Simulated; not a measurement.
**HfO2: field gradients as cell or settings change**

Aim: follow the field gradients at the nuclei of HfO2 through further changes. The cell is an entry of the Crystallography Open Database (COD). Its positions were relaxed in an earlier run. Planned: z stretched by -3 %, ions relaxed; z stretched by -2 %, ions relaxed; z stretched by -1 %, ions relaxed; z stretched by +1 %, ions relaxed.

Method: DFT, PBE, plane-wave PAW, default files, scalar-relativistic, frozen cores.

## Step 1: The structure to begin with

It takes space group Fm-3m (No. 225, cubic). Conventional cell: a = 5.115 Å, b = 5.115 Å, c = 5.115 Å, α = 90.00°, β = 90.00°, γ = 90.00°. Hf (site symmetry m-3m) has 8 O at 2.21 Å as nearest neighbours. O (site symmetry -43m) is surrounded by 4 Hf at 2.21 Å.

As a file:

```cif
data_structure
_symmetry_space_group_name_H-M 'P 1'
_symmetry_Int_Tables_number 1
_cell_length_a 3.6169
_cell_length_b 3.6169
_cell_length_c 3.6169
_cell_angle_alpha 60.000
_cell_angle_beta 60.000
_cell_angle_gamma 60.000
_cell_volume 33.46
loop_
_atom_site_label
_atom_site_type_symbol
_atom_site_fract_x
_atom_site_fract_y
_atom_site_fract_z
_atom_site_occupancy
Hf1 Hf 0.00000 0.00000 0.00000 1
O1 O 0.25000 0.25000 0.25000 1
O2 O 0.75000 0.75000 0.75000 1
```

The earlier run gave: gap on the mesh 3.72 eV, largest force 0.000 eV/Å, pressure -2.5 GPa.

Site by site (atoms counted from 1):

```tsv
site	atoms	first shell	V_zz (10²¹ V/m²)	η	C_Q (MHz)
Hf	1	8 O at 2.21 Å	0.00	–	0 (¹⁷⁷Hf)
O	2, 3	4 Hf at 2.21 Å	0.00	–	0 (¹⁷O)
```

C_Q = eQV_zz/h, which is 24.18 MHz for Q = 1 b and V_zz = 10²¹ V/m²; η = (V_xx − V_yy)/V_zz. Quadrupole moments are those of Pyykkö's year-2017 table.

## Step 2: Z stretched by -3 %, ions relaxed

The input, input.yaml:

```yaml
crystal:
  lattice:
    - [0.0, 2.5575, 2.480775]
    - [2.5575, 0.0, 2.480775]
    - [2.5575, 2.5575, 0.0]
  atoms:
    - { symbol: Hf, position: [0.0, 0.0, 0.0] }
    - { symbol: O, position: [0.25, 0.25, 0.25] }
    - { symbol: O, position: [0.75, 0.75, 0.75] }
kpoints:
  mp_grid: { grid: [10, 10, 10] }
scf:
  occupations: { method: fermi_dirac, width: 0.02 }
hamiltonian:
  xc: pbe
  pseudopotentials: { kind: paw, frozen_core: stored }
output:
  forces: true
  stress: true
  populations: true
  efg: { quadrupole_moments_barn: { Hf: 3.365, O: -0.02558 } }
relax:
  f_tol: 0.02
  max_steps: 60
```

Started as:

```console
$ dft run input.yaml --threads 1 --pin off --max-ram 3072MiB --backend cpu --events-out ev --progress --plain --runs-dir out
```

What it wrote, cut to the lines that bear on the results:

```text
Warning: output.stress: scf.convergence.dr2_threshold = 1e-7 eV (the SCF's general default) is looser than the 3e-10 eV advised for a printed stress (1e-10 eV for each atom of the cell: 3). What an SCF threshold leaves in a stress goes as its square root, and in the free energy as the [...]
Warning: RAYON_NUM_THREADS=1 ignored (pool sized by the plan → 1); use --threads N
Hf: output.efg is read without spin–orbit coupling, which moves field gradients at and beside such atoms by some per cent and up to a factor of two; PAW files take it under magnetization.noncollinear and magnetization.spin_orbit
[...]
Pseudopotentials: kind: paw
Pseudopotential: Hf, paw, valence charge 26, recommended cutoff 420 eV (normal), Hf.paw
Pseudopotential: O, paw, valence charge 6, recommended cutoff 420 eV (normal), O.paw
Functional definition: PBE
[...]
Crystal: 3 atoms, lattice volume = 32.453 Å³
Basis set: ecut = 420 eV, 629 PW (Γ), exchange–correlation on 48×48×50 points (8 copies of the dense FFT grid, shifted against one another)
Bands: 23, of which v1, the nominal top of the filled ones, is band 19 counted from 1 (18 counted from 0)
Symmetry: 16 space group operations
Space group: I4/mmm (ITA 139), of the structure as read, at distance tolerance 3.2e-5 Å
k-points: 102 of 1000
[...]
SCF iter   1: F=—  HF=-16861.369665 eV  |F-HF|=—  |Δ(HF+E_count)|=         —  Δρ=2.55e-3  dr2=1.52e-3  ethr=1.77e-3  ⟨swp⟩=5.0  Hψ=8779  notcnv=0
[...]
NSCF: frozen V_eff on 102 k-points
[...]
SCF converged after 6 iterations
Free energy (F): -16861.370740 eV
[...]
E sigma→0 (E₀):  -16861.370740 eV
Fermi energy:    18.114967 eV
[...]
--- Forces (eV/Å), atoms counted from 1 ---
  atom   1  Hf    -0.00000000     0.00000000     0.00000000
  atom   2  O      0.00000000     0.00000000     0.00000000
  atom   3  O     -0.00000000     0.00000000     0.00000000
[...]
--- Stress (GPa, compression-positive) ---
        0.546678       0.000000       0.000000
        0.000000       0.546678       0.000000
        0.000000       0.000000      14.583450
  P = ⅓ Tr σ = 5.2256 GPa (52.256 kbar)
--- PAW observables at the nuclei: V_zz in 10²¹ V/m², potentials from the cell's mean, atoms counted from 1 ---
  atom   1  Hf V_zz =    +3.372007   η = 0.0000   by run symmetry: allowed   C_q = +274.3645 MHz
            electrostatic potential = -14180.792289 V   contact ρ = none
  atom   2  O  V_zz =    -1.116891   η = 0.0000   by run symmetry: allowed   C_q = +0.6908 MHz
            electrostatic potential = -631.982001 V   contact ρ = none
  atom   3  O  V_zz =    -1.116891   η = 0.0000   by run symmetry: allowed   C_q = +0.6908 MHz
            electrostatic potential = -631.982001 V   contact ρ = none
--- Band table (eV; the first three rows and the last of 102) ---
[... band rows left out ...]
[...]
--- Relaxed structure (1 steps of the walk, 1 accepted, 0 SCFs on fresh bases) ---
  F+E_penalty+E_count = -16861.37073966 eV   max|allowed force component| = 1.156e-18 eV/Å
  atoms:
    - { symbol: Hf, position: [0.0, 0.0, 0.0] }
    - { symbol: O, position: [0.24999999999999997, 0.24999999999999997, 0.25] }
    - { symbol: O, position: [0.75, 0.75, 0.75] }
--- Löwdin populations: 3 sites ---
  site symbol       q [e]
     0     Hf     24.5365
     1      O      6.6843
     2      O      6.6843
  spilling = 0.002500 (of n_electrons = 38.000000)
```

Wall time 13 s (1 thread of Intel Xeon at 2.50GHz (Skylake/Cascade Lake), shared host); peak memory 0.41 GiB.

No atom moved: the forces were under the tolerance from the start.

The run ends with gap on the mesh 3.50 eV, largest force 0.000 eV/Å, pressure 5.2 GPa.

The printed gradients, by site:

| site | atoms | first shell | V_zz (10²¹ V/m²) | η | C_Q (MHz) |
| --- | --- | --- | --- | --- | --- |
| Hf | 1 | 8 O at 2.19 Å | 3.37 | 0.00 | 274 (¹⁷⁷Hf) |
| O | 2, 3 | 4 Hf at 2.19 Å | -1.12 | 0.00 | 0.691 (¹⁷O) |

Direction of the V_zz axis (Cartesian unit vector):

| site | atom | x | y | z |
| --- | --- | --- | --- | --- |
| Hf | 1 | 0.00 | 0.00 | 1.00 |
| O | 2 | 0.00 | 0.00 | 1.00 |

## Step 3: Z stretched by -2 %, ions relaxed

Changes to input.yaml since step 2:

```diff
@@ -2,4 +2,4 @@
   lattice:
-    - [0.0, 2.5575, 2.480775]
-    - [2.5575, 0.0, 2.480775]
+    - [0.0, 2.5575, 2.50635]
+    - [2.5575, 0.0, 2.50635]
     - [2.5575, 2.5575, 0.0]
```

Started as:

```console
$ dft run input.yaml --threads 1 --pin off --max-ram 3072MiB --backend cpu --events-out ev --progress --plain --runs-dir out
```

What it wrote, cut to the lines that bear on the results:

```text
Warning: output.stress: scf.convergence.dr2_threshold = 1e-7 eV (the SCF's general default) is looser than the 3e-10 eV advised for a printed stress (1e-10 eV for each atom of the cell: 3). What an SCF threshold leaves in a stress goes as its square root, and in the free energy as the [...]
Warning: RAYON_NUM_THREADS=1 ignored (pool sized by the plan → 1); use --threads N
Hf: output.efg is read without spin–orbit coupling, which moves field gradients at and beside such atoms by some per cent and up to a factor of two; PAW files take it under magnetization.noncollinear and magnetization.spin_orbit
[...]
Pseudopotentials: kind: paw
Pseudopotential: Hf, paw, valence charge 26, recommended cutoff 420 eV (normal), Hf.paw
Pseudopotential: O, paw, valence charge 6, recommended cutoff 420 eV (normal), O.paw
Functional definition: PBE
[...]
Crystal: 3 atoms, lattice volume = 32.787 Å³
Basis set: ecut = 420 eV, 629 PW (Γ), exchange–correlation on 48×48×50 points (8 copies of the dense FFT grid, shifted against one another)
[...]
--- PAW observables at the nuclei: V_zz in 10²¹ V/m², potentials from the cell's mean, atoms counted from 1 ---
  atom   1  Hf V_zz =    +2.223315   η = 0.0000   by run symmetry: allowed   C_q = +180.9007 MHz
            electrostatic potential = -14180.518814 V   contact ρ = none
  atom   2  O  V_zz =    -0.736000   η = 0.0000   by run symmetry: allowed   C_q = +0.4552 MHz
            electrostatic potential = -631.754188 V   contact ρ = none
  atom   3  O  V_zz =    -0.736000   η = 0.0000   by run symmetry: allowed   C_q = +0.4552 MHz
            electrostatic potential = -631.754188 V   contact ρ = none
--- Band table (eV; the first three rows and the last of 102) ---
[... band rows left out ...]
[...]
--- Relaxed structure (1 steps of the walk, 1 accepted, 0 SCFs on fresh bases) ---
  F+E_penalty+E_count = -16861.39493320 eV   max|allowed force component| = 2.168e-19 eV/Å
  atoms:
    - { symbol: Hf, position: [0.0, 0.0, 0.0] }
    - { symbol: O, position: [0.24999999999999997, 0.24999999999999997, 0.25] }
    - { symbol: O, position: [0.75, 0.75, 0.75] }
--- Löwdin populations: 3 sites ---
  site symbol       q [e]
     0     Hf     24.5292
     1      O      6.6876
     2      O      6.6876
  spilling = 0.002516 (of n_electrons = 38.000000)
```

It took 13 s on 1 thread of Intel Xeon at 2.50GHz (Skylake/Cascade Lake), shared host; peak memory 0.4 GiB.

No atom moved: the forces were under the tolerance from the start.

The run ends with gap on the mesh 3.61 eV, largest force 0.000 eV/Å, pressure 2.5 GPa.

Against step 2 (V_zz in 10²¹ V/m²):

| site | atoms | V_zz, step 2 | V_zz, step 3 | η, step 2 | η, step 3 |
| --- | --- | --- | --- | --- | --- |
| Hf | 1 | 3.37 | 2.22 | 0.00 | 0.00 |
| O | 2, 3 | -1.12 | -0.74 | 0.00 | 0.00 |

The sizes of the gradients above 0.15 moved by 34 % at O (-1.12 to -0.74). With rigid cores the core electrons don't respond to the crystal's field.

## Step 4: Z stretched by -1 %, ions relaxed

Changes to input.yaml since step 3:

```diff
@@ -2,4 +2,4 @@
   lattice:
-    - [0.0, 2.5575, 2.50635]
-    - [2.5575, 0.0, 2.50635]
+    - [0.0, 2.5575, 2.531925]
+    - [2.5575, 0.0, 2.531925]
     - [2.5575, 2.5575, 0.0]
```

Started as:

```console
$ dft run input.yaml --threads 1 --pin off --max-ram 3072MiB --backend cpu --events-out ev --progress --plain --runs-dir out
```

What it wrote:

```text
Warning: output.stress: scf.convergence.dr2_threshold = 1e-7 eV (the SCF's general default) is looser than the 3e-10 eV advised for a printed stress (1e-10 eV for each atom of the cell: 3). What an SCF threshold leaves in a stress goes as its square root, and in the free energy as the threshold itself, and one threshold admits the most on a small cell: of the crystals measured, under no hybrid functional and no lock of the moments, on runs that ended without the residual-converged pass, on stresses that held no estimate of that error, the worst erred by over 100 MPa in a component at 1e-7 eV an atom and by under 5 at 1e-10. Every solve of this run answers to scf.convergence.dr2_threshold, and the tensor of one is reported: a single SCF on the reported geometry and on this run's grids (its basis.xc_grid and basis.ecutrho_ratio typed), with scf.convergence.dr2_threshold at 3e-10 eV or tighter, prints it and tightens no other solve. Else set scf.convergence.dr2_threshold to 3e-10 eV or tighter. The threshold is an SCF's pass mark: one that does not reach it within its budget of iterations ends unconverged, or closes short of it on a stop that the run arms, and scf.convergence.dr2_threshold's page says what that costs each kind of run
Warning: RAYON_NUM_THREADS=1 ignored (pool sized by the plan → 1); use --threads N
Hf: output.efg is read without spin–orbit coupling, which moves field gradients at and beside such atoms by some per cent and up to a factor of two; PAW files take it under magnetization.noncollinear and magnetization.spin_orbit
Engine: dft, x86_64-unknown-linux-gnu
Pseudopotentials: kind: paw
Pseudopotential: Hf, paw, valence charge 26, recommended cutoff 420 eV (normal), Hf.paw
Pseudopotential: O, paw, valence charge 6, recommended cutoff 420 eV (normal), O.paw
Functional definition: PBE
  parameter kappa = 0.804
  parameter beta = 0.06672455060314922
  exchange = pbe_x(kappa = kappa, mu = beta*pi^2/3)
  correlation = pbe_c(beta = beta)
Crystal: 3 atoms, lattice volume = 33.122 Å³
Basis set: ecut = 420 eV, 637 PW (Γ), exchange–correlation on 50×50×50 points (8 copies of the dense FFT grid, shifted against one another)
Bands: 23, of which v1, the nominal top of the filled ones, is band 19 counted from 1 (18 counted from 0)
Symmetry: 16 space group operations
Space group: I4/mmm (ITA 139), of the structure as read, at distance tolerance 3.2e-5 Å
k-points: 102 of 1000
Non-local potential: Hf, projectors of the file, l = 0: 3, l = 1: 2, l = 2: 2, l = 3: 3
Non-local potential: O, projectors of the file, l = 0: 2, l = 1: 2, l = 2: 1
PAW form: soft (Blöchl's): semilocal exchange-correlation on the pseudo side does not see the compensation charge
PAW one-centre angular grid: Hf, 590 points (default); XC on 64 Gauss nodes
PAW one-centre angular grid: O, 110 points (default); XC on 64 Gauss nodes
Initial density: superposition of atomic densities (neutral atoms: chi_scale 0, normalization atom), corrected by the library's trained network
Initial wavefunctions: pseudopotential atomic-orbital guess
Functional: x = pbe(κ = 0.804, μ = 0.2195149727645171), c = pbe(β = 0.06672455060314922)
SCF iter   1: F=—  HF=-16861.405901 eV  |F-HF|=—  |Δ(HF+E_count)|=         —  Δρ=2.42e-3  dr2=1.39e-3  ethr=1.77e-3  ⟨swp⟩=5.0  Hψ=8743  notcnv=0
preconditioner: auto → none  [insulator: Δε(μ)=3.691 eV  Ē_g=18.196 eV  σ=0.020 eV  W_gap=1.00  n_scr=14 (ndim 8)  ℏωp=38.7 eV  f_vac=0.064  D(μ)=0.00/eV (n_scr^D=0)  ε∞_Penn≈5.5]
SCF iter   2: F=—  HF=-16861.406842 eV  |F-HF|=—  |Δ(HF+E_count)|=   9.41e-4  Δρ=1.82e-3  dr2=7.79e-4  ethr=3.67e-6  ⟨swp⟩=2.0  Hψ=5266  notcnv=0
SCF iter   3: F=—  HF=-16861.406751 eV  |F-HF|=—  |Δ(HF+E_count)|=   9.16e-5  Δρ=6.88e-4  dr2=5.99e-5  ethr=2.05e-6  ⟨swp⟩=2.0  Hψ=3568  notcnv=0
SCF iter   4: F=—  HF=-16861.407029 eV  |F-HF|=—  |Δ(HF+E_count)|=   2.78e-4  Δρ=1.07e-4  dr2=3.16e-6  ethr=1.58e-7  ⟨swp⟩=2.0  Hψ=4265  notcnv=0
SCF iter   5: F=—  HF=-16861.407028 eV  |F-HF|=—  |Δ(HF+E_count)|=   5.61e-7  Δρ=5.34e-5  dr2=6.30e-7  ethr=8.32e-9  ⟨swp⟩=2.0  Hψ=3539  notcnv=0
SCF iter   6: F=-16861.407028 eV  HF=-16861.407028 eV  |F-HF|=2.91e-8  |Δ(HF+E_count)|=   9.52e-8  Δρ=2.16e-5  dr2=8.00e-8  ethr=2.63e-10  ⟨swp⟩=3.2  Hψ=10412  notcnv=0
SCF 1 converged in 6 iterations: F = -16861.407028 eV  dr2 = 8.00e-8
relax step   1: F+E_penalty+E_count = -16861.40702792 eV  Δ(F+E_penalty+E_count) = +0.000e0 eV  max|allowed force component| = 1.084e-18 eV/Å  Δτ_max = 0.0000 Å  (6 SCF iters, accepted)
NSCF: frozen V_eff on 102 k-points
the band table was solved once a step of the walk had ended and its energy, with any forces and stress, was formed, with the checks that follow a solve (11507 applications of the Hamiltonian). They found nothing against the state; the energy, forces and stress were not computed again (output.eigenvalues in the input reference)
SCF converged after 6 iterations
Free energy (F): -16861.407028 eV
Harris-Foulkes:  -16861.407028 eV  (|F-HF|=2.91e-8)
Internal energy: -16861.407028 eV  (E = F + TS)
E sigma→0 (E₀):  -16861.407028 eV
Fermi energy:    17.622312 eV
--- Per-component energies (eV) ---
  E_band       = 40.086628
  E_kinetic    = 770.750825
  E_local      = -5782.854465  (includes V_loc(G=0)·N_el)
  E_nonlocal   = -1147.456833
  E_hartree    = 2649.215492
  E_xc         = -447.575988
  E_vxc        = -454.589254  (∫ρ·V_xc dr)
  E_paw        = -7242.397410  (= ΣΔE_a)
  E_vpaw       = 1355.784656  (= ΣTr[D̂ρ^β])
  E_aug_tail   = 0.004993  (compensation charges beyond the density's cutoff)
  E_ewald      = -5661.093641
  E_smearing   = -0.000000  (= −TS)
  E_closure    = 0.000000  (closes the sum)
  Σ components = -16861.407028   (vs F -16861.407028, Δ=0.00e0)
--- Forces (eV/Å), atoms counted from 1 ---
  atom   1  Hf    -0.00000000     0.00000000     0.00000000
  atom   2  O     -0.00000000     0.00000000     0.00000000
  atom   3  O      0.00000000     0.00000000     0.00000000
  max |Σ_I F_I| component: 1.58e-30 eV/Å
--- Stress (GPa, compression-positive) ---
       -1.547027       0.000000       0.000000
        0.000000      -1.547027       0.000000
        0.000000       0.000000       2.971358
  P = ⅓ Tr σ = -0.0409 GPa (-0.409 kbar)
--- PAW observables at the nuclei: V_zz in 10²¹ V/m², potentials from the cell's mean, atoms counted from 1 ---
  atom   1  Hf V_zz =    +1.098031   η = 0.0000   by run symmetry: allowed   C_q = +89.3416 MHz
            electrostatic potential = -14180.249879 V   contact ρ = none
  atom   2  O  V_zz =    -0.363578   η = 0.0000   by run symmetry: allowed   C_q = +0.2249 MHz
            electrostatic potential = -631.532320 V   contact ρ = none
  atom   3  O  V_zz =    -0.363578   η = 0.0000   by run symmetry: allowed   C_q = +0.2249 MHz
            electrostatic potential = -631.532320 V   contact ρ = none
--- Band table (eV; the first three rows and the last of 102) ---
  k-point 0: bands = ["-45.3844", "-13.9191", "-13.9116", "-13.9116", "-2.9459", "-0.1642", "4.7178", "4.7189", "4.7189", "4.7818", "4.7818", "4.7820", "4.9815", "10.4277", "10.4396", "10.4396", "15.0720", "15.0720", "15.2051", "19.5200", "19.6170", "21.3873", "25.9509"]
  k-point 1: bands = ["-45.3832", "-13.9563", "-13.9206", "-13.9164", "-2.8166", "-0.2548", "4.7198", "4.7209", "4.7213", "4.7783", "4.7785", "4.7820", "4.9522", "10.5307", "10.5365", "10.7091", "14.7894", "14.8866", "14.9902", "19.7141", "19.8014", "21.8009", "25.4908"]
  k-point 2: bands = ["-45.3800", "-14.0627", "-13.9323", "-13.9287", "-2.4800", "-0.4707", "4.7248", "4.7256", "4.7287", "4.7700", "4.7704", "4.7822", "4.8905", "10.7923", "10.7953", "11.4024", "14.1141", "14.4882", "14.5660", "20.0949", "20.1521", "22.5454", "24.7680"]
  k-point 101: bands = ["-45.3669", "-14.3518", "-14.0317", "-14.0317", "-1.2881", "-0.8761", "4.7391", "4.7391", "4.7491", "4.7545", "4.7591", "4.7591", "4.7967", "9.3184", "12.2816", "12.2816", "14.1430", "14.1430", "15.7962", "19.4693", "21.1523", "22.3176", "23.7927"]
--- Relaxed structure (1 steps of the walk, 1 accepted, 0 SCFs on fresh bases) ---
  F+E_penalty+E_count = -16861.40702792 eV   max|allowed force component| = 1.084e-18 eV/Å
  atoms:
    - { symbol: Hf, position: [0.0, 0.0, 0.0] }
    - { symbol: O, position: [0.25, 0.25, 0.25] }
    - { symbol: O, position: [0.7500000000000001, 0.7500000000000001, 0.7499999999999999] }
--- Löwdin populations: 3 sites ---
  site symbol       q [e]
     0     Hf     24.5221
     1      O      6.6908
     2      O      6.6908
  spilling = 0.002532 (of n_electrons = 38.000000)
```

Run time: 12 s. Hardware: 1 thread of Intel Xeon at 2.50GHz (Skylake/Cascade Lake), shared host; peak memory 0.41 GiB.

No atom moved: the forces were under the tolerance from the start.

At the end: gap on the mesh 3.67 eV, largest force 0.000 eV/Å, pressure 0.0 GPa.

What changed since step 2 (V_zz in 10²¹ V/m²):

| site | atoms | V_zz, step 2 | V_zz, step 4 | η, step 2 | η, step 4 |
| --- | --- | --- | --- | --- | --- |
| Hf | 1 | 3.37 | 1.10 | 0.00 | 0.00 |
| O | 2, 3 | -1.12 | -0.36 | 0.00 | 0.00 |

The sizes of the gradients above 0.15 moved by 67 % at O (-1.12 to -0.36). With rigid cores the core electrons don't respond to the crystal's field.

[end of part 1 of 2]
